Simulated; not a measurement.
# AlGaH (quartet): one geometry, many settings at distance Al1–Ga2 = 6.218 Å

What do other methods and options give for AlGaH (quartet) at this geometry, and how long do they take?

Computed with an electronic-structure code, Gaussian basis. Level: the settings change from run to run.

16 further runs of the same task are left out: 14 that didn't finish, 2 set aside as unsound or not needed.

## 1. The geometry

The geometry derives from a PBE0/def2-TZVP stationary point (not a proven minimum). One bond is set to the value named and the two fragments are kept rigid. No spin-orbit coupling is included. The filled d shell of Ga may be among the frozen orbitals whatever the setting's name suggests; the logs give the count.

3 atoms, charge 0, spin multiplicity 4.

Atoms are counted from 1 here; the program's logs count them from 0.

Bond lengths: Ga2–H3 1.559 Å.

Coordinates:

```
Al    0.0000    0.0000    4.6649
Ga    0.0000    0.0000   -1.5531
H     0.0000    0.0000   -3.1118
```

## 2. CCSD on UHF/STO-3G

File in.yaml:

```yaml
crystal:
  periodic: [false, false, false]
  atoms:
    - {symbol: Al, position_ang: [0.000000, 0.000000, 4.664900]}
    - {symbol: Ga, position_ang: [0.000000, 0.000000, -1.553100]}
    - {symbol: H, position_ang: [0.000000, 0.000000, -3.111800]}
basis:
  gaussian: {orbitals: STO-3G}
magnetization: {spin_polarized: true, initial_magnetization: 3}
correlation: {method: ccsd, electrons: valence}
accuracy: high
```

Command:

```sh
> dft run in.yaml --threads 1 --pin off --events-out ev --progress --plain --max-ram 2393MiB
```

The log of the run (excerpt; [...] marks lines left out):

```text
Functional definition: HF
  name "HF"
  cite "Fock, Z. Phys. 61, 126 (1930) doi:10.1007/BF01340294"
  parent pbe
[...]
339 factors; integrals over basis functions are off by at most 8.6e-9 eV
[...]
mean field -58243.55081056 eV, -2140.4110133916 hartree, gradient 3.1e-8 eV, S^2 3.762351; 26 other end points of the search recorded, 0 dependent functions left out
determinant -58243.55081056 eV, -2140.4110133916 hartree, with singles and doubles -58245.12494193 eV, -2140.4688616523 hartree
determinant -58243.50694224 eV, -2140.4094012604 hartree, with singles and doubles -58245.07493832 eV, -2140.4670240536 hartree
determinant -58242.66704041 eV, -2140.3785354374 hartree, with singles and doubles -58244.22430234 eV, -2140.4357637579 hartree
determinant -58242.66604153 eV, -2140.3784987292 hartree, with singles and doubles -58244.22341496 eV, -2140.4357311470 hartree
determinant -58242.65483120 eV, -2140.3780867571 hartree, with singles and doubles -58244.21403659 eV, -2140.4353864985 hartree
determinant -58242.39955824 eV, -2140.3687056491 hartree, with singles and doubles -58243.98234661 eV, -2140.4268720488 hartree
determinant -58242.39850433 eV, -2140.3686669185 hartree, with singles and doubles -58243.98295080 eV, -2140.4268942522 hartree
determinant -58242.38726570 eV, -2140.3682539066 hartree, with singles and doubles -58243.97364155 eV, -2140.4265521435 hartree
[...]
determinant -58242.27343115 eV, -2140.3640705638 hartree, with singles and doubles -58243.85637412 eV, -2140.4222426450 hartree
determinant -58242.25938741 eV, -2140.3635544661 hartree, with singles and doubles -58243.50460159 eV, -2140.4093152432 hartree
determinant -58242.25462976 eV, -2140.3633796256 hartree, with singles and doubles -58243.50190909 eV, -2140.4092162955 hartree
determinant -58240.33714401 eV, -2140.2929133241 hartree, with no singles and doubles
determinant -58240.33662720 eV, -2140.2928943317 hartree, with no singles and doubles
determinant -58240.27826831 eV, -2140.2907496817 hartree, with singles and doubles -58242.91003339 eV, -2140.3874652646 hartree
determinant -58240.27551996 eV, -2140.2906486820 hartree, with singles and doubles -58242.90868962 eV, -2140.3874158823 hartree
determinant -58240.27549813 eV, -2140.2906478795 hartree, with singles and doubles -58242.91022537 eV, -2140.3874723199 hartree
determinant -58243.55081056 eV, -2140.4110133916 hartree, with singles and doubles -58245.12526148 eV, -2140.4688733955 hartree
determinant -58243.50694224 eV, -2140.4094012604 hartree, with singles and doubles -58245.07492647 eV, -2140.4670236179 hartree
14 core orbitals not correlated: weight in the atoms' cores, before any rotation towards them, 0.999 or more for the frozen orbitals, at most 0.001 for the correlated occupied ones
reference -58243.55081056 eV, -2140.4110133916 hartree; 10, 7 occupied and 4, 7 virtual orbitals, 339 factors
second order -0.93184258 eV of doubles, -0.00000000 eV of singles
cycle   1  -1.57445206 eV  change   -1.1e-6 eV  update   3.3e-6
[...]
cycle  38  -1.57445309 eV  change  -1.9e-10 eV  update   1.1e-9
Total energy: -58245.12526365 eV, -2140.4688734754 hartree
```

Run time: 4.5 s. Hardware: 1 thread of Arm Neoverse V2, shared host.

From the report: ⟨S²⟩ of the determinant 3.762 (pure quartet: 3.75); correlation -1.5745 eV; T1 0.003; largest double amplitude 0.13.

## 3. CASSCF(7,8)/6-31G

File in.yaml:

```yaml
crystal:
  periodic: [false, false, false]
  atoms:
    - {symbol: Al, position_ang: [0.000000, 0.000000, 4.664900]}
    - {symbol: Ga, position_ang: [0.000000, 0.000000, -1.553100]}
    - {symbol: H, position_ang: [0.000000, 0.000000, -3.111800]}
basis:
  gaussian: {orbitals: 6-31G, fitting: {mean_field: def2-universal-jkfit}}
magnetization: {spin_polarized: false, initial_magnetization: 3}
correlation: {active_space: {window: {electrons: 7, orbitals: 8}}}
output: {forces: true}
```

The command is unchanged.

The log of the run (excerpt; [...] marks lines left out):

```text
Functional definition: HF
  name "HF"
  cite "Fock, Z. Phys. 61, 126 (1930) doi:10.1007/BF01340294"
  parent pbe
[...]
412 factors; integrals over basis functions are off by at most 8.7e-2 eV
[...]
mean field -58919.95313091 eV, -2165.2683401824 hartree, gradient 1.7e-9 eV, S^2 3.750000; 16 other end points of the search recorded, 0 dependent functions left out
reference -58919.95313091 eV, -2165.2683401824 hartree; 24, 21 occupied and 20, 23 virtual orbitals, 412 factors
state -58921.09068787 eV, -2165.3101446295 hartree
[...]
Total energy: -58921.09068787 eV, -2165.3101446295 hartree
Atom 0 at     0.000000     0.000000     4.664900 Å, force    -0.000000     0.000000     0.001930 eV/Å
Atom 1 at     0.000000     0.000000    -1.553100 Å, force     0.000000    -0.000000     0.766162 eV/Å
Atom 2 at     0.000000     0.000000    -3.111800 Å, force    -0.000000     0.000000    -0.768091 eV/Å
Dipole moment:    -0.000000    -0.000000     0.118929 e Å
```

It took 26 s on 1 thread of Arm Neoverse V2, shared host.

From the report: 1,568 determinants; active occupations 1.97, 1.91, 1.00, 1.00, 1.00, 0.04, 0.04, 0.03.

## 4. CCSD on UHF/6-31G

File in.yaml:

```yaml
crystal:
  periodic: [false, false, false]
  atoms:
    - {symbol: Al, position_ang: [0.000000, 0.000000, 4.664900]}
    - {symbol: Ga, position_ang: [0.000000, 0.000000, -1.553100]}
    - {symbol: H, position_ang: [0.000000, 0.000000, -3.111800]}
basis:
  gaussian: {orbitals: 6-31G}
magnetization: {spin_polarized: true, initial_magnetization: 3}
correlation: {method: ccsd, electrons: outside_noble_gas}
scf: {lower_state_search: off}
output: {forces: true}
```

Same command.

The log of the run (excerpt; [...] marks lines left out):

```text
Functional definition: HF
  name "HF"
  cite "Fock, Z. Phys. 61, 126 (1930) doi:10.1007/BF01340294"
  parent pbe
[...]
422 factors; integrals over basis functions are off by at most 7.3e-4 eV
[...]
mean field -58919.99736949 eV, -2165.2699659202 hartree, gradient 6.8e-8 eV, S^2 3.756976; 1 other end points of the search recorded, 0 dependent functions left out
19 core orbitals not correlated: weight in the atoms' cores, before any rotation towards them, 0.997 or more for the frozen orbitals, at most 0.002 for the correlated occupied ones
reference -58919.99736949 eV, -2165.2699659202 hartree; 5, 2 occupied and 20, 23 virtual orbitals, 422 factors
second order -0.96729798 eV of doubles, -0.00000000 eV of singles
cycle   1  -1.31996372 eV  change   -3.5e-1 eV  update   7.1e-2
[...]
cycle   4  -1.58365249 eV  change    1.2e-9 eV  update   1.8e-9
[...]
Total energy: -58921.58102198 eV, -2165.3281640756 hartree
Atom 0 at     0.000000     0.000000     4.664900 Å, force    -0.000000    -0.000000    -0.003055 eV/Å
Atom 1 at     0.000000     0.000000    -1.553100 Å, force     0.000000     0.000000     0.895158 eV/Å
Atom 2 at     0.000000     0.000000    -3.111800 Å, force     0.000000     0.000000    -0.892103 eV/Å
Dipole moment:     0.000000    -0.000000     0.107462 e Å
Checks for a lower state left out: starts, cluster_reference, orbital_swaps, neighbouring_geometries, increment
```

Run time: 2.7 s. Hardware: 1 thread of Arm Neoverse V2, shared host.

From the report: ⟨S²⟩ of the determinant 3.757 (pure quartet: 3.75); correlation -1.5837 eV; T1 0.014; largest double amplitude 0.11.

## 5. BCCD(T) on UHF/def2-SVPD

in.yaml, as its differences from that of step 4:

```diff
@@ -7,6 +7,6 @@
 basis:
-  gaussian: {orbitals: 6-31G}
+  gaussian: {orbitals: def2-SVPD}
 magnetization: {spin_polarized: true, initial_magnetization: 3}
-correlation: {method: ccsd, electrons: outside_noble_gas}
-scf: {lower_state_search: off}
+correlation: {method: bccd_t, electrons: outside_noble_gas, diis_vectors: 1}
+scf: {omitted_lower_state_checks: [cluster_reference]}
 output: {forces: true}
```

The command is unchanged.

The log of the run (excerpt; [...] marks lines left out):

```text
Functional definition: HF
  name "HF"
  cite "Fock, Z. Phys. 61, 126 (1930) doi:10.1007/BF01340294"
  parent pbe
[...]
656 factors; integrals over basis functions are off by at most 9.9e-4 eV
[...]
mean field -58920.55574402 eV, -2165.2904858056 hartree, gradient 8.5e-9 eV, S^2 3.778041; 23 other end points of the search recorded, 0 dependent functions left out
19 core orbitals not correlated: weight in the atoms' cores, before any rotation towards them, 0.999 or more for the frozen orbitals, at most 0.001 for the correlated occupied ones
reference -58920.55574402 eV, -2165.2904858056 hartree; 5, 2 occupied and 46, 49 virtual orbitals, 656 factors
second order -1.82634606 eV of doubles, -0.00000000 eV of singles
cycle   1  -2.34074648 eV  change   -5.1e-1 eV  update   7.8e-2
[...]
cycle   4  -2.63355199 eV  change   9.7e-10 eV  update   3.4e-9
perturbative correction -0.05329572 eV, -0.0019585815 hartree
[...]
Total energy: -58923.24259173 eV, -2165.3892256378 hartree
Atom 0 at     0.000000     0.000000     4.664900 Å, force     0.000000    -0.000000    -0.011483 eV/Å
Atom 1 at     0.000000     0.000000    -1.553100 Å, force    -0.000000     0.000000     0.733876 eV/Å
Atom 2 at     0.000000     0.000000    -3.111800 Å, force     0.000000    -0.000000    -0.722393 eV/Å
Dipole moment:    -0.000000     0.000000     0.098856 e Å
Checks for a lower state left out: cluster_reference
```

It took 33 s on 1 thread of Arm Neoverse V2, shared host; peak memory 0.38 GiB.

From the report: ⟨S²⟩ of the determinant 3.778 (pure quartet: 3.75); correlation -2.6868 eV; largest double amplitude 0.11.

## 6. CISD/aug-cc-pVDZ

File in.yaml:

```yaml
crystal:
  periodic: [false, false, false]
  atoms:
    - {symbol: Al, position_ang: [0.000000, 0.000000, 4.664900]}
    - {symbol: Ga, position_ang: [0.000000, 0.000000, -1.553100]}
    - {symbol: H, position_ang: [0.000000, 0.000000, -3.111800]}
basis:
  gaussian: {orbitals: aug-cc-pVDZ, point_charges: [{charge: -1.00, position_ang: [2.851, 0.080, -0.431]}]}
magnetization: {spin_polarized: false, initial_magnetization: 3}
correlation: {active_space: {ras: {orbitals: [2, 3, 48], electrons: 7, max_holes: 2, max_particles: 2}, fixed_orbitals: true}}
scf: {lower_state_search: off}
output: {forces: true}
```

The command is unchanged.

The log of the run (excerpt; [...] marks lines left out):

```text
Functional definition: HF
  name "HF"
  cite "Fock, Z. Phys. 61, 126 (1930) doi:10.1007/BF01340294"
  parent pbe
[...]
766 factors; integrals over basis functions are off by at most 6.8e-4 eV
[...]
mean field -58929.56279409 eV, -2165.6214887905 hartree, gradient 1.9e-10 eV, S^2 3.750000; 1 other end points of the search recorded, 0 dependent functions left out
reference -58929.56279409 eV, -2165.6214887905 hartree; 24, 21 occupied and 48, 51 virtual orbitals, 766 factors
state -58932.18604310 eV, -2165.7178914135 hartree
[...]
Total energy: -58932.18604310 eV, -2165.7178914135 hartree
Atom 0 at     0.000000     0.000000     4.664900 Å, force     0.022300     0.000626    -0.040926 eV/Å
Atom 1 at     0.000000     0.000000    -1.553100 Å, force     0.801407     0.022488     1.070524 eV/Å
Atom 2 at     0.000000     0.000000    -3.111800 Å, force     0.066402     0.001863    -0.691599 eV/Å
Dipole moment:     0.559285     0.015694     0.094504 e Å
Checks for a lower state left out: starts, cluster_reference, orbital_swaps, neighbouring_geometries, increment
```

Run time: 21 s. Hardware: 1 thread of Arm Neoverse V2, shared host; peak memory 0.47 GiB.

From the report: 129,610 determinants.

## 7. The runs in one table

Where basis and cores are those of an earlier FCI/6-31G run (-58921.5903 eV), and the state is the same kind, the miss against it is given.

```
                                   level         correlated  functions  energy (eV)  from FCI (meV)   time
                      CCSD on UHF/STO-3G            valence         28  -58245.1253                  4.5 s
                       CASSCF(7,8)/6-31G                            44  -58921.0907           499.6   26 s
                       CCSD on UHF/6-31G  outside noble gas         44  -58921.5810             9.2  2.7 s
                BCCD(T) on UHF/def2-SVPD  outside noble gas         70  -58923.2426                   33 s
CISD/aug-cc-pVDZ (beside a point charge)  outside noble gas         72  -58932.1860                   21 s
```

## 8. Results

```
quantity                           value
    runs                               5
quickest        CCSD on UHF/6-31G, 2.7 s
 slowest  BCCD(T) on UHF/def2-SVPD, 33 s
```

In words: Total energies in different bases, with other cores or another treatment of relativity can't be set against each other. BCCD(T) on UHF/def2-SVPD took 12 times as long as CCSD on UHF/6-31G; the jobs differ in more than the method. Hartree-Fock, CASSCF and CASCI lack dynamic correlation by design.
